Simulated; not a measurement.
# SiRu: a line through an energy map, part 2 of 2

How does the energy of SiRu (Pm-3m, No. 221; 2 atoms in the cell) vary with equal normal strain along x, y and z, at amplitude of mode 4 (221 cm⁻¹) = −0.061 Å?

DFT PBE, scalar-relativistic, plane waves, PAW. Earlier steps stand in the parts before.

### Step 7. Can this result be trusted?

This run ends as converged, with warnings (filled band counts differ across k points). That alone doesn't make the input a sound one.

Look at the input: hamiltonian.hubbard.sites is [{species: Ru, l: d, u_eff: 40.0}]. The Hubbard parameter is far from any physical value.

The way back: delete hamiltonian.hubbard.sites.

| run | ending | energy change | pressure (GPa) | gap (eV) | force (eV/Å) | cycles | time |
| --- | --- | --- | --- | --- | --- | --- | --- |
| step 5 | converged | 0 | 7.4 | 0.00 | 0.38 | 6 | 11 s |
| altered | converged | +13.11 eV/atom (U changed: no physical gain or loss) | 1.0 | 0.00 | 0.21 | 9 | 21 s |

Changing the Hubbard U moves the energy by +13.11 eV/atom, and the pressure goes from 7.4 to 1.0 GPa and the largest force goes from 0.38 to 0.21 eV/Å. The U term adds an energy of its own, so the shift says nothing about which run is better. Cost: 9 SCF cycles against 6, 21 s against 11 s.

### Step 8. Point (−0.061 Å, 0.00 %)

The input, input.yaml:

```yaml
crystal:
  lattice:
    - [2.9359697289, 0.0, 0.0]
    - [0.0, 2.9359697289, 0.0]
    - [0.0, 0.0, 2.9359697289]
  atoms:
    - { symbol: Si, position: [0.479223219, 0.5, 0.5] }
    - { symbol: Ru, position: [0.0057733837, 0.0, 0.0] }
basis:
  ecutwfc: 420
kpoints:
  mp_grid: { grid: [16, 16, 16] }
hamiltonian:
  xc: pbe
scf:
  occupations: { method: gaussian, width: 0.15 }
output:
  forces: true
  stress: true
  eigenvalues: true
```

On the command line:

```console
$ dft run input.yaml --threads 1 --pin off --max-ram 2048MiB --backend cpu --events-out ev --progress --plain --runs-dir out
```

What it wrote, shortened:

```text
Warning: RAYON_NUM_THREADS=1 ignored (pool sized by the plan → 1); use --threads N
[...]
Pseudopotentials: kind: paw
Pseudopotential: Si, paw, valence charge 4, recommended cutoff 420 eV (normal), Si.paw
Pseudopotential: Ru, paw, valence charge 16, recommended cutoff 420 eV (normal), Ru.paw
Functional definition: PBE
[...]
Crystal: 2 atoms, lattice volume = 25.308 Å³
Basis set: ecut = 420 eV, 485 PW (Γ), exchange–correlation on 40×40×40 points (8 copies of the dense FFT grid, shifted against one another)
Bands: 14, of which v1, the nominal top of the filled ones, is band 10 counted from 1 (9 counted from 0)
Symmetry: 8 space group operations
Space group: P4mm (ITA 99), of the structure as read, at distance tolerance 2.9e-5 Å
k-points: 405 of 4096 (time reversal used)
[...]
SCF iter   1: F=—  HF=-6515.742166 eV  |F-HF|=—  |Δ(HF+E_count)|=         —  Δρ=5.77e-3  dr2=9.50e-3  ethr=1.77e-3  ⟨swp⟩=5.1  Hψ=30132  notcnv=0
[...]
SCF iter   6: F=-6515.739629 eV  HF=-6515.739629 eV  |F-HF|=5.49e-9  |Δ(HF+E_count)|=   1.25e-8  Δρ=6.22e-6  dr2=7.23e-9  ethr=2.32e-10  ⟨swp⟩=2.8  Hψ=20617  notcnv=0
[...]
SCF converged after 6 iterations
Free energy (F): -6515.739629 eV
[...]
E sigma→0 (E₀):  -6515.737671 eV
Entropy (-TS):   -0.003917 eV (-1.958 meV/atom)
Fermi energy:    19.264803 eV
[...]
--- Forces (eV/Å), atoms counted from 1 ---
  atom   1  Si     0.31968236     0.00000000     0.00000000
  atom   2  Ru    -0.31976304     0.00000000     0.00000000
[...]
--- Stress (GPa, compression-positive) ---
        0.612910      -0.000000       0.000000
       -0.000000       0.713632       0.000000
        0.000000       0.000000       0.713632
  P = ⅓ Tr σ = 0.6801 GPa (6.801 kbar)
--- Band table (eV; the first three rows and the last of 405) ---
  k-point 0: bands = ["-53.7190", "-23.6589", "-23.6589", "-23.6532", "6.1335", "14.1606", "14.1624", "18.2625", "18.2678", "18.2678", "21.7830", "21.7830", "21.8036", "28.4681"]
[...]
```

It took 11 s on 1 thread of Arm Neoverse V1, shared host; peak memory 0.43 GiB.

Energy on the map's scale: 0.012 eV.

### Step 9. Grid point (−0.061 Å, 0.83 %)

Changes to input.yaml since step 8:

```diff
@@ -2,5 +2,5 @@
   lattice:
-    - [2.9359697289, 0.0, 0.0]
-    - [0.0, 2.9359697289, 0.0]
-    - [0.0, 0.0, 2.9359697289]
+    - [2.9603382776, 0.0, 0.0]
+    - [0.0, 2.9603382776, 0.0]
+    - [0.0, 0.0, 2.9603382776]
   atoms:
```

On the command line:

```console
$ dft run input.yaml --threads 1 --pin off --max-ram 2048MiB --backend cpu --events-out ev --progress --plain --runs-dir out
```

What it wrote, shortened:

```text
[...]
SCF converged after 6 iterations
Free energy (F): -6515.730237 eV
[...]
E sigma→0 (E₀):  -6515.728303 eV
Entropy (-TS):   -0.003867 eV (-1.934 meV/atom)
Fermi energy:    18.674968 eV
[...]
--- Forces (eV/Å), atoms counted from 1 ---
  atom   1  Si     0.26606419     0.00000000     0.00000000
  atom   2  Ru    -0.26614180     0.00000000     0.00000000
[...]
--- Stress (GPa, compression-positive) ---
       -5.315242      -0.000000       0.000000
       -0.000000      -5.254298       0.000000
        0.000000       0.000000      -5.254298
  P = ⅓ Tr σ = -5.2746 GPa (-52.746 kbar)
--- Band table (eV; the first three rows and the last of 405) ---
  k-point 0: bands = ["-54.2453", "-24.1870", "-24.1870", "-24.1814", "5.7744", "13.7769", "13.7781", "17.7243", "17.7290", "17.7290", "21.1667", "21.1667", "21.1878", "27.8120"]
[...]
```

Run time: 11 s. Hardware: 1 thread of Arm Neoverse V1, shared host; peak memory 0.44 GiB.

That is 0.022 eV from the zero.

### Step 10. Grid point (−0.061 Å, 1.67 %)

Changes to input.yaml since step 9:

```diff
@@ -2,5 +2,5 @@
   lattice:
-    - [2.9603382776, 0.0, 0.0]
-    - [0.0, 2.9603382776, 0.0]
-    - [0.0, 0.0, 2.9603382776]
+    - [2.9850004234, 0.0, 0.0]
+    - [0.0, 2.9850004234, 0.0]
+    - [0.0, 0.0, 2.9850004234]
   atoms:
```

On the command line:

```console
$ dft run input.yaml --threads 1 --pin off --max-ram 2048MiB --backend cpu --events-out ev --progress --plain --runs-dir out
```

What it wrote, shortened:

```text
Warning: RAYON_NUM_THREADS=1 ignored (pool sized by the plan → 1); use --threads N
[...]
[... 4 set-up lines as earlier in the session ...]
[...]
Crystal: 2 atoms, lattice volume = 26.597 Å³
Basis set: ecut = 420 eV, 485 PW (Γ), exchange–correlation on 40×40×40 points (8 copies of the dense FFT grid, shifted against one another)
Bands: 14, of which v1, the nominal top of the filled ones, is band 10 counted from 1 (9 counted from 0)
[... 1 set-up line as earlier in the session ...]
Space group: P4mm (ITA 99), of the structure as read, at distance tolerance 3.0e-5 Å
k-points: 405 of 4096 (time reversal used)
[...]
SCF iter   1: F=—  HF=-6515.698991 eV  |F-HF|=—  |Δ(HF+E_count)|=         —  Δρ=4.79e-3  dr2=6.53e-3  ethr=1.77e-3  ⟨swp⟩=5.1  Hψ=30320  notcnv=0
[...]
SCF iter   6: F=-6515.697615 eV  HF=-6515.697615 eV  |F-HF|=4.66e-9  |Δ(HF+E_count)|=   2.51e-8  Δρ=5.51e-6  dr2=6.61e-9  ethr=4.11e-10  ⟨swp⟩=2.8  Hψ=20630  notcnv=0
[...]
SCF converged after 6 iterations
Free energy (F): -6515.697615 eV
[...]
E sigma→0 (E₀):  -6515.695685 eV
Entropy (-TS):   -0.003860 eV (-1.930 meV/atom)
Fermi energy:    18.099189 eV
[...]
--- Forces (eV/Å), atoms counted from 1 ---
  atom   1  Si     0.21542335     0.00000000     0.00000000
  atom   2  Ru    -0.21549749     0.00000000     0.00000000
[...]
--- Stress (GPa, compression-positive) ---
      -10.602279      -0.000000       0.000000
       -0.000000     -10.575975       0.000000
        0.000000       0.000000     -10.575975
  P = ⅓ Tr σ = -10.5847 GPa (-105.847 kbar)
--- Band table (eV; the first three rows and the last of 405) ---
  k-point 0: bands = ["-54.7620", "-24.7053", "-24.7053", "-24.6997", "5.4237", "13.3986", "13.3994", "17.1959", "17.2002", "17.2002", "20.5619", "20.5619", "20.5835", "27.1668"]
[...]
```

Wall time 11 s (1 thread of Arm Neoverse V1, shared host); peak memory 0.44 GiB.

That is 0.054 eV from the zero.

### Step 11. The run at (−0.061 Å, 2.50 %)

Changes to input.yaml since step 10:

```diff
@@ -2,5 +2,5 @@
   lattice:
-    - [2.9850004234, 0.0, 0.0]
-    - [0.0, 2.9850004234, 0.0]
-    - [0.0, 0.0, 2.9850004234]
+    - [3.0093689721, 0.0, 0.0]
+    - [0.0, 3.0093689721, 0.0]
+    - [0.0, 0.0, 3.0093689721]
   atoms:
```

On the command line:

```console
$ dft run input.yaml --threads 1 --pin off --max-ram 2048MiB --backend cpu --events-out ev --progress --plain --runs-dir out
```

What it wrote, shortened:

```text
[...]
SCF converged after 6 iterations
Free energy (F): -6515.644563 eV
[...]
E sigma→0 (E₀):  -6515.642576 eV
Entropy (-TS):   -0.003976 eV (-1.988 meV/atom)
Fermi energy:    17.549119 eV
[...]
--- Forces (eV/Å), atoms counted from 1 ---
  atom   1  Si     0.16870400     0.00000000     0.00000000
  atom   2  Ru    -0.16876396     0.00000000     0.00000000
[...]
--- Stress (GPa, compression-positive) ---
      -15.179434      -0.000000       0.000000
       -0.000000     -15.185881       0.000000
        0.000000       0.000000     -15.185881
  P = ⅓ Tr σ = -15.1837 GPa (-151.837 kbar)
--- Band table (eV; the first three rows and the last of 405) ---
  k-point 0: bands = ["-55.2576", "-25.2022", "-25.2022", "-25.1967", "5.0893", "13.0344", "13.0348", "16.6893", "16.6931", "16.6931", "19.9825", "19.9825", "20.0045", "26.5472"]
[...]
```

Wall time 13 s (1 thread of Arm Neoverse V1, shared host); peak memory 0.45 GiB.

That is 0.107 eV from the zero.

### Step 12. The line in numbers

The summary covers parts 1 to 2.

```
equal normal strain along x, y and z (%)  step  energy (eV)  slope (eV per %)  pressure (GPa)  largest force on an atom (eV/Å)
                                   −2.50     3        0.144            −0.107            23.7                             0.51
                                   −1.67     4        0.071            −0.069            15.1                             0.44
                                   −0.83     5        0.028            −0.035             7.4                             0.38
                                    0.00     8        0.012            −0.003             0.7                             0.32
                                    0.83     9        0.022             0.025            −5.3                             0.27
                                    1.67    10        0.054             0.052           −10.6                             0.21
                                    2.50    11        0.107             0.076           −15.2                             0.17
```

Energies count from the relaxed high-symmetry cell. Slopes come from the forces (and the stress, where the cell changes), not from differences of energies.

| run | outcome |
| --- | --- |
| step 6, run with hubbard.sites [{species: Ru, l: d, u_eff: 40.0}] (against step 5) | converged, 9 SCF cycles; not a sound result |

In words: The lowest point of the line is at 0.00 %, 0.012 eV from the zero. Energies and slopes round the minimum, fitted together, put the minimum at 0.091 %, with a curvature of about 0.036 eV per %². The well is lopsided: two grid steps out, the energy rises by 0.059 eV towards smaller values and 0.042 eV towards larger ones. The highest point computed, at −2.50 %, lies 0.132 eV above the lowest. This is one cut through a surface in two coordinates; the map's lowest point lies off it. A rigid map gives upper bounds: relaxing the other coordinates can only lower a point.
